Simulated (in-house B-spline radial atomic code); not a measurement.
# Cf⁶⁸⁺: excited configurations

Aim: the energies of several excited configurations of Cf⁶⁸⁺ above a reference configuration, each from its own self-consistent run.

Method: Dirac-Hartree-Fock, average of configuration, Fermi nucleus, basis-set limit. Code: in-house B-spline radial atomic code version 1.

### Step 1. Starting point

| Property | Result |
| --- | --- |
| element | californium (Z = 98) |
| charge | +68 |
| electrons | 30 |
| configuration | [Ar] 3d10 4s2 |
| Hamiltonian | Dirac-Coulomb |
| nucleus | Fermi, rms radius 5.843 fm |

Outer shells as boxes (Hund's rule):

[Ar] 3d10 4s2
```
[Ar] core
3d [↑↓][↑↓][↑↓][↑↓][↑↓]
4s [↑↓]
```

The run's settings:

```ini
Z = 98
electrons = 30.0
configuration = [Ar] 3d10 4s2
hamiltonian = dirac
method = hf
spin_polarised = False
nucleus = fermi
rms_radius = 5.843482606682491
mass_number = 251
atomic_mass = 251.079587171
speed_of_light = 137.035999084
```

The reference is known from an earlier run: -28820.287842 hartree in all. Up to eight levels, counted from the top:

| orbital | occupation | energy (eV) | <r> (bohr) |
| --- | --- | --- | --- |
| 2p1/2 | 2 | -29796.4 | 0.04096 |
| 2p3/2 | 4 | -24497.3 | 0.05193 |
| 3s1/2 | 2 | -11048.6 | 0.1310 |
| 3p1/2 | 2 | -10655.3 | 0.1225 |
| 3p3/2 | 4 | -9346.20 | 0.1406 |
| 3d3/2 | 4 | -8770.17 | 0.1206 |
| 3d5/2 | 6 | -8512.28 | 0.1259 |
| 4s1/2 | 2 | -5443.16 | 0.2594 |

### Step 2. Run with [Ne] 3s2 3p5 3d10 4s2 6p1

Changes to the settings of step 1:

```diff
@@ -2,3 +2,3 @@
 electrons = 30.0
-configuration = [Ar] 3d10 4s2
+configuration = [Ne] 3s2 3p5 3d10 4s2 6p1
 hamiltonian = dirac
```

Main fields of the result record, rounded:

```text
{
  "status": "converged",
  "iterations": 8,
  "energy [hartree]": {"total": -28536.5948159, "kinetic": 37160.1354826, "nuclear": -69465.1583451, "coulomb": 4105.04433363, "exact_exchange": -336.616286965},
  "breit [hartree]": {"gaunt": 48.1197, "retardation": -4.766208, "frequency_dependence": -1.272619},
  "qed [hartree]": {"self_energy": 44.62709, "uehling": -12.37942, "wichmann_kroll": 0.7044657},
  "recoil [hartree]": 0.03766991,
  "total_with_corrections [hartree]": -28461.5241375,
  "orbitals [hartree, bohr; first row names the columns]": [
    ["name", "occ", "eps", "<r>"],
    ["1s1/2", 2.0, -5171.8384, 0.012397],
    ["2s1/2", 2.0, -1133.5943, 0.050989],
    ["2p1/2", 2.0, -1101.3003, 0.040961],
    ["2p3/2", 4.0, -906.27869, 0.051931],
    ["3s1/2", 2.0, -409.9493, 0.13061],
    ["3p1/2", 1.6667, -396.08095, 0.12211],
    ["3p3/2", 3.3333, -347.6829, 0.14],
    ["3d3/2", 4.0, -326.74122, 0.12004],
    ["3d5/2", 6.0, -317.19045, 0.12527],
    ["4s1/2", 2.0, -202.41653, 0.25792],
    ["6p1/2", 0.33333, -78.599073, 0.64443],
    ["6p3/2", 0.66667, -74.203922, 0.68356]
  ],
  "sum_r [bohr^k]": {"-1": 709.0748, "1": 3.765969, "2": 0.9997065},
  "energy_minus_base [hartree]": 283.693026,
  "energy_minus_base_with_corrections [hartree]": 282.964019
}
```

It took 0.52 s on 1 thread, shared host.

energy_minus_base is the energy less that of the reference run.

### Step 3. [Ar] 3d9 4s2 8g1

Changes to the settings of step 2:

```diff
@@ -2,3 +2,3 @@
 electrons = 30.0
-configuration = [Ne] 3s2 3p5 3d10 4s2 6p1
+configuration = [Ar] 3d9 4s2 8g1
 hamiltonian = dirac
```

Result record:

```text
{
  "status": "converged",
  "iterations": 8,
  "energy [hartree]": {"total": -28541.4265431, "kinetic": 37221.2860961, "nuclear": -69500.015685, "coulomb": 4075.13330983, "exact_exchange": -337.830264092},
  "breit [hartree]": {"gaunt": 48.44417, "retardation": -4.807268, "frequency_dependence": -1.304061},
  "qed [hartree]": {"self_energy": 44.72852, "uehling": -12.39277, "wichmann_kroll": 0.7054337},
  "recoil [hartree]": 0.03765525,
  "total_with_corrections [hartree]": -28466.0148623,
  "orbitals [hartree, bohr; first row names the columns]": [
    ["name", "occ", "eps", "<r>"],
    ["1s1/2", 2.0, -5171.9681, 0.012398],
    ["2s1/2", 2.0, -1134.7953, 0.050995],
    ["2p1/2", 2.0, -1102.4063, 0.04094],
    ["2p3/2", 4.0, -907.51386, 0.051888],
    ["3s1/2", 2.0, -411.35955, 0.13053],
    ["3p1/2", 2.0, -397.03709, 0.12209],
    ["3p3/2", 4.0, -348.52476, 0.13998],
    ["3d3/2", 3.6, -328.07911, 0.11992],
    ["3d5/2", 5.4, -318.48795, 0.12515],
    ["4s1/2", 2.0, -203.16875, 0.25775],
    ["8g7/2", 0.44444, -37.615228, 1.2286],
    ["8g9/2", 0.55556, -37.549981, 1.2311]
  ],
  "sum_r [bohr^k]": {"-1": 709.4307, "1": 4.3344, "2": 2.208785},
  "energy_minus_base [hartree]": 278.861299,
  "energy_minus_base_with_corrections [hartree]": 278.473294
}
```

Wall time 0.79 s (1 thread, shared host).

### Step 4. Configuration [Ne] 3s2 3p5 3d10 4s2 6g1

Changes to the settings of step 3:

```diff
@@ -2,3 +2,3 @@
 electrons = 30.0
-configuration = [Ar] 3d9 4s2 8g1
+configuration = [Ne] 3s2 3p5 3d10 4s2 6g1
 hamiltonian = dirac
```

Result record:

```text
{
  "status": "converged",
  "iterations": 8,
  "energy [hartree]": {"total": -28527.7977166, "kinetic": 37144.1977778, "nuclear": -69440.8137544, "coulomb": 4105.21923197, "exact_exchange": -336.400971994},
  "breit [hartree]": {"gaunt": 48.04398, "retardation": -4.753829, "frequency_dependence": -1.269151},
  "qed [hartree]": {"self_energy": 44.61706, "uehling": -12.37839, "wichmann_kroll": 0.704385},
  "recoil [hartree]": 0.03772536,
  "total_with_corrections [hartree]": -28452.795926,
  "orbitals [hartree, bohr; first row names the columns]": [
    ["name", "occ", "eps", "<r>"],
    ["1s1/2", 2.0, -5172.0424, 0.012397],
    ["2s1/2", 2.0, -1133.661, 0.050986],
    ["2p1/2", 2.0, -1101.3907, 0.040959],
    ["2p3/2", 4.0, -906.33835, 0.051927],
    ["3s1/2", 2.0, -409.87801, 0.1306],
    ["3p1/2", 1.6667, -396.01713, 0.1221],
    ["3p3/2", 3.3333, -347.60089, 0.13998],
    ["3d3/2", 4.0, -326.68604, 0.12001],
    ["3d5/2", 6.0, -317.12878, 0.12525],
    ["4s1/2", 2.0, -202.29765, 0.25794],
    ["6g7/2", 0.44444, -66.955859, 0.62548],
    ["6g9/2", 0.55556, -66.804017, 0.62752]
  ],
  "sum_r [bohr^k]": {"-1": 708.8264, "1": 3.721704, "2": 0.937753},
  "energy_minus_base [hartree]": 292.490125,
  "energy_minus_base_with_corrections [hartree]": 291.69223
}
```

Wall time 0.71 s (1 thread, shared host).

Radial density 4πr²n(r) and radial functions P(r) = rR(r):

| r (bohr) | 4πr²n | 3p3/2 | 6g9/2 |
| --- | --- | --- | --- |
| 0.00121 | 40.81 | 0.0216 | 0.0000 |
| 0.00179 | 63.25 | 0.0435 | 0.0000 |
| 0.00266 | 92.97 | 0.0873 | 0.0000 |
| 0.00395 | 125.6 | 0.1712 | 0.0000 |
| 0.00586 | 150.8 | 0.3247 | 0.0000 |
| 0.00870 | 155.2 | 0.5874 | 0.0000 |
| 0.0129 | 139.0 | 0.9851 | 0.0000 |
| 0.0192 | 133.5 | 1.4741 | 0.0002 |
| 0.0285 | 166.0 | 1.7982 | 0.0009 |
| 0.0423 | 182.8 | 1.4455 | 0.0051 |
| 0.0627 | 145.1 | -0.0303 | 0.0255 |
| 0.0931 | 151.8 | -2.0961 | 0.1094 |
| 0.138 | 130.5 | -2.9241 | 0.3735 |
| 0.205 | 43.28 | -1.7488 | 0.8986 |
| 0.305 | 11.69 | -0.3997 | 1.0827 |
| 0.452 | 0.8151 | -0.0253 | -0.2855 |
| 0.671 | 2.388 | -0.0002 | -1.5436 |
| 0.997 | 0.3463 | 0.0000 | -0.5911 |
| 1.48 | 0.0008337 | 0.0000 | -0.0291 |
| 2.20 | 5.316e-09 | 0.0000 | -0.0001 |

Clear maxima of the radial density (full grid of the record): 0.0071, 0.042, 0.11, 0.67 bohr.

X-ray form factor of the spherical density:

| sinθ/λ (1/Å) | f (electrons) |
| --- | --- |
| 0 | 30.000 |
| 0.1 | 29.931 |
| 0.2 | 29.731 |
| 0.3 | 29.415 |
| 0.4 | 29.004 |
| 0.6 | 28.002 |
| 0.8 | 26.887 |
| 1 | 25.729 |
| 1.4 | 23.238 |
| 1.8 | 20.492 |
| 2.5 | 15.923 |
| 4 | 9.273 |
| 6 | 5.600 |

### Step 5. [Ar] 3d10 4s1 7d1

Changes to the settings of step 4:

```diff
@@ -2,3 +2,3 @@
 electrons = 30.0
-configuration = [Ne] 3s2 3p5 3d10 4s2 6g1
+configuration = [Ar] 3d10 4s1 7d1
 hamiltonian = dirac
```

Result record:

```text
{
  "status": "converged",
  "iterations": 7,
  "energy [hartree]": {"total": -28671.983049, "kinetic": 37293.3041381, "nuclear": -69791.1504415, "coulomb": 4171.19902622, "exact_exchange": -345.335771814},
  "breit [hartree]": {"gaunt": 48.66879, "retardation": -4.840017, "frequency_dependence": -1.30947},
  "qed [hartree]": {"self_energy": 44.4691, "uehling": -12.3171, "wichmann_kroll": 0.7014015},
  "recoil [hartree]": 0.03743355,
  "total_with_corrections [hartree]": -28596.5729096,
  "orbitals [hartree, bohr; first row names the columns]": [
    ["name", "occ", "eps", "<r>"],
    ["1s1/2", 2.0, -5168.0478, 0.012398],
    ["2s1/2", 2.0, -1130.6146, 0.051017],
    ["2p1/2", 2.0, -1098.2968, 0.040952],
    ["2p3/2", 4.0, -903.45648, 0.051918],
    ["3s1/2", 2.0, -408.6446, 0.13099],
    ["3p1/2", 2.0, -394.34693, 0.12244],
    ["3p3/2", 4.0, -346.14269, 0.14042],
    ["3d3/2", 4.0, -325.09488, 0.12043],
    ["3d5/2", 6.0, -315.59018, 0.12571],
    ["4s1/2", 1.0, -202.18677, 0.25855],
    ["7d3/2", 0.4, -52.059489, 0.95031],
    ["7d5/2", 0.6, -51.484178, 0.96152]
  ],
  "sum_r [bohr^k]": {"-1": 712.3998, "1": 3.936496, "2": 1.473647},
  "energy_minus_base [hartree]": 148.304793,
  "energy_minus_base_with_corrections [hartree]": 147.915247
}
```

It took 0.49 s on 1 thread, shared host.

### Step 6. Configuration [Ne] 3s2 3p5 3d10 4s2 4p1

Changes to the settings of step 5:

```diff
@@ -2,3 +2,3 @@
 electrons = 30.0
-configuration = [Ar] 3d10 4s1 7d1
+configuration = [Ne] 3s2 3p5 3d10 4s2 4p1
 hamiltonian = dirac
```

Result record:

```text
{
  "status": "converged",
  "iterations": 8,
  "energy [hartree]": {"total": -28644.9842999, "kinetic": 37287.2639544, "nuclear": -69766.4263682, "coulomb": 4172.64101278, "exact_exchange": -338.462898933},
  "breit [hartree]": {"gaunt": 48.3448, "retardation": -4.801381, "frequency_dependence": -1.282088},
  "qed [hartree]": {"self_energy": 44.65083, "uehling": -12.38115, "wichmann_kroll": 0.7046293},
  "recoil [hartree]": 0.03768905,
  "total_with_corrections [hartree]": -28569.7109702,
  "orbitals [hartree, bohr; first row names the columns]": [
    ["name", "occ", "eps", "<r>"],
    ["1s1/2", 2.0, -5168.874, 0.012397],
    ["2s1/2", 2.0, -1131.0125, 0.050997],
    ["2p1/2", 2.0, -1098.658, 0.040968],
    ["2p3/2", 4.0, -903.71974, 0.051941],
    ["3s1/2", 2.0, -407.81521, 0.13069],
    ["3p1/2", 1.6667, -393.92947, 0.12218],
    ["3p3/2", 3.3333, -345.60803, 0.14012],
    ["3d3/2", 4.0, -324.54772, 0.12016],
    ["3d5/2", 6.0, -315.01987, 0.1254],
    ["4s1/2", 2.0, -201.1252, 0.25857],
    ["4p1/2", 0.33333, -195.35771, 0.25275],
    ["4p3/2", 0.66667, -178.42842, 0.27789]
  ],
  "sum_r [bohr^k]": {"-1": 712.149, "1": 3.368287, "2": 0.5789891},
  "energy_minus_base [hartree]": 175.303542,
  "energy_minus_base_with_corrections [hartree]": 174.777186
}
```

Run time: 0.49 s. Hardware: 1 thread, shared host.

### Step 7. The excitation energies

| net move | configuration | energy above the reference (eV) | with Breit, QED, recoil (eV) | largest <r> (bohr) |
| --- | --- | --- | --- | --- |
| 4s → 7d | [Ar] 3d10 4s1 7d1 | 4035.58 | 4024.98 | 0.962 |
| 3p → 4p | [Ne] 3s2 3p5 3d10 4s2 4p1 | 4770.25 | 4755.93 | 0.278 |
| 3d → 8g | [Ar] 3d9 4s2 8g1 | 7588.20 | 7577.64 | 1.23 |
| 3p → 6p | [Ne] 3s2 3p5 3d10 4s2 6p1 | 7719.68 | 7699.84 | 0.684 |
| 3p → 6g | [Ne] 3s2 3p5 3d10 4s2 6g1 | 7959.06 | 7937.35 | 0.628 |

Quantum defects of the promoted electron, δ = n − ζ/√(−2ε) with ζ = 69 and ε its orbital energy in hartree:

| promotion | δ |
| --- | --- |
| 4s → 7d | 0.215 |
| 3d → 8g | 0.041 |
| 3p → 6p | 0.391 |
| 3p → 6g | 0.034 |

What this shows: The energies run from 4035.58 eV (4s → 7d) to 7959.06 eV (3p → 6g). Koopmans' estimate of the ionisation threshold is 5443.16 eV; 3 configurations exceed it by over 2 % and could autoionise. Of those tabulated, the defect is largest for 6p (0.39) and least for 6g (0.03); at this charge much of the defect is relativistic. Two partly filled shells share a symmetry and can mix in the average, which may lower the energy, for: 3p → 4p; 3p → 6p. These are averages over configurations, without correlation, not spectroscopic levels.
